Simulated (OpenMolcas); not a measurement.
# Cu⁴⁺ among point charges: CASSCF and CASPT2 levels and susceptibility

How does a field of 8 point charges split the states of Cu⁴⁺, and what χT follows?

Method: state-averaged CASSCF and CASPT2, spin-orbit coupling by RASSI with atomic mean-field integrals. Code: OpenMolcas 26.06.

### Step 1. The atom as given

```
Species                           : Cu⁴⁺ (copper, Z = 29, 25 electrons)
Basis                             : ANO-RCC-VDZP [5s4p2d1f], 34 functions
Scalar Hamiltonian                : DKH2, point nucleus
Inactive shells                   : 1s 2s 2p 3s 3p
Active space                      : 7 electrons in 5 orbitals (3d)
Some configurations of this space : 3d7
Orbitals                          : optimised for each spin and parity, averaged over all roots
```

The outer shells:

3d7
```
3d [↑↓][↑↓][↑ ][↑ ][↑ ]
```

The ion sits among 8 point charges of -1.5 e arranged as a cube (Oh), 1.8 Å from the ion.

Each step is its own input file, run in one work folder so that later steps find the files of earlier ones. Labels, J, g values, rates, χT and fits are worked out afterwards by a script from the matrices that RASSI stores. The input lists half of the charges; inversion (Group=XYZ) makes the rest.

### Step 2. GATEWAY and SEWARD: basis and integrals

Contents of a.inp:

```
&GATEWAY
Coord
1

Cu 0.0 0.0 0.0
Basis=ANO-RCC-VDZP
Group=XYZ
NoMove
AngMom=0.0 0.0 0.0
AMFI
XField
4 Angstrom 0
1.039230 1.039230 1.039230 -1.500000
1.039230 1.039230 -1.039230 -1.500000
1.039230 -1.039230 1.039230 -1.500000
1.039230 -1.039230 -1.039230 -1.500000
&SEWARD
```

On the command line:

```console
> OMP_NUM_THREADS=1 MOLCAS_MEM=1689 MOLCAS_PROJECT=a pymolcas a.inp > a.log
```

Log:

```text
Basis set label: CU.ANO-RCC...5S4P2D1F.

      Electronic valence basis set:
      ------------------
      Associated Effective Charge  29.000000 au
      Associated Actual Charge     29.000000 au
      Nuclear Model: Point charge

      Shell  nPrim  nBasis  Cartesian Spherical Contaminant
         s      21       5        X
         p      15       4        X
         d      10       2                 X
         f       6       1                 X
                  Relativistic Douglas-Kroll-Hess integrals:
                    - DKH order of Hamiltonian: 2
                    - DKH order of Properties : 0
                  Atomic mean-field integrals
```

### Step 3. Reference wave functions, quartets of even parity, 10 roots

Contents of a.inp:

```
&RASSCF
FileOrb=start.orb
Symmetry=1
Spin=4
nActEl=7 0 0
Inactive=3 6
Ras2=5 0
CIRoot=10 10 1
SDav=10
CIMx=300
Iter=120 100
PrWF=0.3
OrbListing=Nothing
MaxOrb=0
>>> COPY $Project.JobIph JOB001
```

start.orb holds the contracted functions of the basis, ordered by shell, or the orbitals of the step before.

Log (excerpt; [...] marks lines left out):

```text
[...]
      Number of active orbitals                  5
[...]
      Spin quantum number                      1.5
[...]
      Active orbitals                            5   0
[...]
      Number of CSFs                            10
      Number of root(s) required                10
[...]
      Convergence after  8 iterations
[...]
      Natural orbitals and occupation numbers for root  1
      sym 1:   1.000000   1.000000   2.000000   1.000000   2.000000
      Natural orbitals and occupation numbers for root  2
      sym 1:   1.238916   1.761084   1.761084   1.000000   1.238916
      Natural orbitals and occupation numbers for root  3
      sym 1:   1.347059   1.000000   1.347059   1.652941   1.652941
::    RASSCF root number  1 Total energy:  -1663.00075410
::    RASSCF root number  2 Total energy:  -1662.99068586
::    RASSCF root number  3 Total energy:  -1662.99068586
[...]
::    RASSCF root number  7 Total energy:  -1662.98275614
::    RASSCF root number  8 Total energy:  -1662.88021556
::    RASSCF root number  9 Total energy:  -1662.88021556
::    RASSCF root number 10 Total energy:  -1662.88021556
```

### Step 4. CASSCF: doublets of even parity, 40 roots

Contents of a.inp:

```
&RASSCF
FileOrb=start.orb
Symmetry=1
Spin=2
nActEl=7 0 0
Inactive=3 6
Ras2=5 0
CIRoot=40 40 1
SDav=40
CIMx=300
Iter=120 100
PrWF=0.3
OrbListing=Nothing
MaxOrb=0
>>> COPY $Project.JobIph JOB002
```

Log (excerpt; [...] marks lines left out):

```text
[...]
      Number of active orbitals                  5
[...]
      Spin quantum number                      0.5
[...]
      Active orbitals                            5   0
[...]
      Number of CSFs                            40
      Number of root(s) required                40
[...]
      Convergence after  7 iterations
[...]
      Natural orbitals and occupation numbers for root  1
      sym 1:   1.223606   1.110258   1.692182   1.226010   1.747944
      Natural orbitals and occupation numbers for root  2
      sym 1:   1.262991   1.149644   1.747944   1.147239   1.692182
      Natural orbitals and occupation numbers for root  3
      sym 1:   1.272204   1.235846   1.696813   1.249818   1.545320
::    RASSCF root number  1 Total energy:  -1662.88236867
::    RASSCF root number  2 Total energy:  -1662.88236867
::    RASSCF root number  3 Total energy:  -1662.88136600
[...]
::    RASSCF root number 27 Total energy:  -1662.82608788
::    RASSCF root number 28 Total energy:  -1662.82608788
::    RASSCF root number 29 Total energy:  -1662.73696432
::    RASSCF root number 30 Total energy:  -1662.73570521
```

### Step 5. State interaction with spin-orbit coupling

Contents of a.inp:

```
&RASSI
NrOfJobIphs=2 10 40
1 2 3 4 5 6 7 8 9 10
1 2 3 4 5 6 7 8 9 10 11 12 13 14 15 16 17 18 19 20 21 22 23 24 25 26 27
28 29 30 31 32 33 34 35 36 37 38 39 40
IphNames
JOB001
JOB002
EJob
SpinOrbit
DIPRint=1.0
SOCoupling=1000.0
Subsets=2
Property=9
'ANGMOM' 1 'ANGMOM' 2 'ANGMOM' 3 'MLTPL  1' 1 'MLTPL  1' 2 'MLTPL  1' 3
'AMFI' 1 'AMFI' 2 'AMFI' 3
SOProperty=3
'ANGMOM' 1 'ANGMOM' 2 'ANGMOM' 3
```

Log (excerpt; [...] marks lines left out):

```text
SPIN-FREE ENERGIES:
  (Shifted by EMIN (a.u.) =      -1663.0007541045)
 SF State       Relative EMIN(au)   Rel lowest level(eV)    D:o, cm**(-1)      L_eff
     1             0.0000000000        0.0000000000              0.0000         3.0
     2             0.0100682441        0.2739708780           2209.7242         3.0
     3             0.0100682441        0.2739708780           2209.7242         3.0
     4             0.0100682441        0.2739708780           2209.7242         3.0
     5             0.0179979647        0.4897495681           3950.0967         3.0
     6             0.0179979647        0.4897495681           3950.0967         3.0
     7             0.0179979647        0.4897495681           3950.0967         3.0
    11             0.1183854329        3.2214317404          25982.5992         4.0
    12             0.1183854329        3.2214317404          25982.5992         4.0
    13             0.1193881059        3.2487158626          26202.6605         4.0
[...]
Eigenvalues of complex Hamiltonian:
   -----------------------------------
  (Shifted by EMIN (a.u.) =      -1663.0007541045)
 SO State       Relative EMIN(au)   Rel lowest level(eV)    D:o, cm**(-1)     J-value
     1            -0.0033867713        0.0000000000              0.0000         3.2
     2            -0.0033867713        0.0000000000              0.0000         3.6
     3            -0.0033867713        0.0000000000              0.0000         3.4
     4            -0.0033867713        0.0000000000              0.0000         3.3
     5             0.0050671788        0.2300437023           1855.4276         3.2
     6             0.0050671788        0.2300437023           1855.4276         3.6
     7             0.0050671788        0.2300437023           1855.4276         3.5
     8             0.0050671788        0.2300437023           1855.4276         3.6
     9             0.0069268396        0.2806476504           2263.5760         3.3
    10             0.0069268396        0.2806476504           2263.5760         3.3
    11             0.0110102841        0.3917638351           3159.7884         2.6
[...]
```

Time for these steps: 9.3 s (1 thread of Arm Neoverse V2, shared host).

Spin-free states, with their symmetry labels:

| state | degeneracy | E (cm-1) | free-ion L (%) |
| --- | --- | --- | --- |
| 4A2 | 1 | 0 | F (100) |
| 4T2 | 3 | 2210 | F (100) |
| 4T1 | 3 | 3950 | F (100) |
| 2E | 2 | 25983 | G (94) |
| 2T1 | 3 | 26203 | G (96) |
| 2A1 | 1 | 26401 | G (100) |
| 4T1 | 3 | 26455 | P (100) |
| 2T2 | 3 | 26907 | G (99) |
| 2T1 | 3 | 33456 | H (63) |
| 2T2 | 3 | 34019 | H (92) |
| 2E | 2 | 35114 | H (86) |
| 2T1 | 3 | 35191 | P (50) |
| 2T1 | 3 | 35460 | H (84) |
| 2T2 | 3 | 37550 | D (92) |
| 2E | 2 | 38335 | D (86) |
| 2A2 | 1 | 57895 | F (100) |
| 2T2 | 3 | 58172 | F (100) |
| 2T1 | 3 | 58508 | F (100) |
| 2E | 2 | 90044 | D (100) |
| 2T2 | 3 | 90096 | D (100) |

With spin-orbit coupling:

| E (cm-1) | Degeneracy | Label | 2S+1 | g |
| --- | --- | --- | --- | --- |
| 0.0 | 4 | Γ8 | 4 |  |
| 1855 | 4 | Γ8 | 4 |  |
| 2264 | 2 | Γ6 | 4 | 1.47 1.47 1.47 |
| 3160 | 4 | Γ8 | 4 |  |
| 3203 | 2 | Γ7 | 4 | 3.83 3.83 3.83 |
| 3651 | 2 | Γ6 | 4 | 0.53 0.53 0.53 |
| 4707 | 4 | Γ8 | 4 |  |
| 5563 | 2 | Γ7 | 4 | 1.83 1.83 1.83 |
| 6021 | 4 | Γ8 | 4 |  |
| 25965 | 4 | Γ8 | 2 |  |
| 25966 | 2 | Γ6 | 2 | 3.74 3.74 3.74 |
| 26582 | 4 | Γ8 | 4 |  |
| 26591 | 2 | Γ7 | 4 | 2.66 2.66 2.66 |
| 26912 | 4 | Γ8 | 2 |  |
| 26990 | 4 | Γ8 | 4 |  |
| 27742 | 4 | Γ8 | 2 |  |
| 27779 | 2 | Γ6 | 2 | 0.46 0.46 0.46 |
| 27942 | 2 | Γ6 | 2 | 0.41 0.41 0.41 |
| 28396 | 2 | Γ7 | 2 | 2.60 2.60 2.60 |
| 33630 | 4 | Γ8 | 2 |  |
| 34234 | 2 | Γ7 | 2 | 3.84 3.84 3.84 |
| 34860 | 4 | Γ8 | 2 |  |
| 35101 | 2 | Γ6 | 2 | 0.22 0.22 0.22 |
| 35292 | 4 | Γ8 | 2 |  |

Principal g values are given for doublets only; a zero marks a field direction without first-order Zeeman splitting.

Powder χT (cm³ K/mol): 3.64 at 2 K, 3.65 at 5 K, 3.65 at 10 K, 3.66 at 20 K, 3.69 at 50 K, 3.73 at 100 K, 3.77 at 150 K, 3.82 at 200 K, 3.86 at 250 K, 3.91 at 300 K.

Orbitals of the lowest block (energies include the constant potential of the surroundings):

| shell | space | energy (hartree) | mean occupation | ⟨r²⟩ (bohr²) |
| --- | --- | --- | --- | --- |
| 1s | inactive | -331.5030 | 2.000 | 0.00362 |
| 2s | inactive | -40.7790 | 2.000 | 0.0646 |
| 2p | inactive | -34.9172 | 6.000 | 0.0521 |
| 3s | inactive | -4.2159 | 2.000 | 0.576 |
| 3p | inactive | -2.3832 | 6.000 | 0.625 |
| 3d | RAS2 |  | 7.000 | 0.840 |

### Step 6. CASPT2: IPEA 0.25, imaginary shift 0.1 (closed shells correlated: 3s 3p)

Contents of a.inp:

```
>>> COPY JOB001 $Project.JobIph
&CASPT2
Multistate=10 1 2 3 4 5 6 7 8 9 10
NoMult
Frozen=2 3
IPEA=0.25
Imaginary=0.1
MaxIter=60
WThr=0.0 0.3 0.05
PrWF=0.5
NoMix
>>> COPY JOB002 $Project.JobIph
&CASPT2
Multistate=40 1 2 3 4 5 6 7 8 9 10 11 12 13 14 15 16 17 18 19 20 21 22
23 24 25 26 27 28 29 30 31 32 33 34 35 36 37 38 39 40
NoMult
Frozen=2 3
IPEA=0.25
Imaginary=0.1
MaxIter=60
WThr=0.0 0.3 0.05
PrWF=0.5
NoMix
```

Log (excerpt; [...] marks lines left out):

```text
[...]
      Active orbitals                            5   0
[...]
      E2 (Variational):          -0.3321112254
      Total energy:           -1663.3328653298
[...]
::    CASPT2 Root  1     Total energy:  -1663.33286533
::    CASPT2 Root  2     Total energy:  -1663.32443325
[...]
::    CASPT2 Root 27     Total energy:  -1663.17176532
::    CASPT2 Root 28     Total energy:  -1663.17178607
::    CASPT2 Root 29     Total energy:  -1663.09272628
::    CASPT2 Root 30     Total energy:  -1663.09095897
```

This run took 2.7 s in all on 1 thread of Arm Neoverse V2, shared host.

SS-CASPT2: lowest energy less the reference's lowest, -0.3321 hartree; reference weights 0.958 to 0.964.

States without spin-orbit coupling:

| state | degeneracy | E (cm-1) | free-ion L (%) |
| --- | --- | --- | --- |
| 4A2 | 1 | 0 | F (100) |
| 4T2 | 3 | 1720 | F (100) |
| 4T1 | 3 | 4186 | F (100) |
| 4T1 | 3 | 23574 | P (100) |
| 2E | 2 | 24055 | G (94) |
| 2T1 | 3 | 24246 | G (96) |
| 2A1 | 1 | 24312 | G (100) |
| 2T2 | 3 | 24961 | G (99) |
| 2T1 | 3 | 30499 | H (63) |
| 2T1 | 3 | 31740 | P (50) |
| 2T2 | 3 | 32286 | H (92) |
| 2E | 2 | 33438 | H (86) |
| 2T2 | 3 | 33728 | D (92) |
| 2T1 | 3 | 33733 | H (84) |
| 2E | 2 | 35355 | D (86) |
| 2A2 | 1 | 52704 | F (100) |
| 2T2 | 3 | 53102 | F (100) |
| 2T1 | 3 | 53464 | F (100) |
| 2E | 2 | 81896 | D (100) |
| 2T2 | 3 | 82112 | D (100) |

With spin-orbit coupling:

```csv
E (cm-1),Degeneracy,Label,2S+1,g
0,4,Γ8,4,
1600,4,Γ8,4,
2020,2,Γ6,4,0.05 0.05 0.05
2850,2,Γ7,4,3.69 3.69 3.69
3000,4,Γ8,4,
3850,2,Γ6,4,1.94 1.94 1.94
4890,4,Γ8,4,
5860,2,Γ7,4,1.70 1.70 1.70
6240,4,Γ8,4,
23800,4,Γ8,4,
23810,2,Γ7,4,2.66 2.66 2.66
24050,2,Γ6,2,3.84 3.84 3.84
24130,4,Γ8,2,
24220,4,Γ8,4,
25080,2,Γ6,4,2.60 2.60 2.60
25090,4,Γ8,2,
25890,4,Γ8,2,
25940,2,Γ6,2,1.82 1.82 1.82
26560,2,Γ7,2,2.60 2.60 2.60
30840,4,Γ8,2,
32100,4,Γ8,2,
32340,2,Γ6,2,0.81 0.81 0.81
32610,2,Γ7,2,3.84 3.84 3.84
32860,2,Γ6,2,1.04 1.04 1.04
```

Powder χT (cm³ K/mol): 3.80 at 2 K, 3.80 at 5 K, 3.81 at 10 K, 3.82 at 20 K, 3.85 at 50 K, 3.90 at 100 K, 3.95 at 150 K, 4.00 at 200 K, 4.05 at 250 K, 4.10 at 300 K.

### Step 7. The methods side by side

A. CASSCF
B. SS-CASPT2, IPEA 0.25, imaginary shift 0.1 (closed shells correlated: 3s 3p)

| method | ground state | first state of that spin (cm-1) | first gap with spin-orbit (cm-1) | χT at 300 K |
| --- | --- | --- | --- | --- |
| A | 4A2 | 4T2 2210 | 1855.4 | 3.91 |
| B | 4A2 | 4T2 1720 | 1600.6 | 4.10 |

### Step 8. Results

| quantity | value |
| --- | --- |
| method | SS-CASPT2, IPEA 0.25, imaginary shift 0.1 (closed shells correlated: 3s 3p) |
| spin-free ground state | 4A2, 1-fold in its orbital part |
| first state of the same spin within the active space | 4T2 at 1720 cm⁻¹ |
| lowest level | 4-fold Γ8 |
| next level | 1600.6 cm⁻¹ |
| χT at 300 K | 4.10 cm³ K/mol |
| effective moment at 300 K | 5.73 μB |

Cost by method:

| method | time of its own steps | time with the reference |
| --- | --- | --- |
| A. CASSCF | 9.3 s | 9.3 s |
| B. SS-CASPT2, IPEA 0.25, imaginary shift 0.1, +3s 3p | 2.7 s | 12 s |

Times are of one thread on a shared host.

In words: The spin-free ground state (4A2) comes to 100 % from free-ion F terms and keeps the highest spin of the shell. χT at 300 K is 4.10, against 1.88 cm³ K/mol for the spin alone, so orbital moment adds to it. CASPT2 does not keep the components of a term degenerate, and the means are used. The field of point charges can differ much from that of real complexes. With metal d orbitals alone active, the gaps between spin states are rough; where two lie within a few thousand cm-1, their order is open. This is an electrostatic model: the charges have no orbitals.
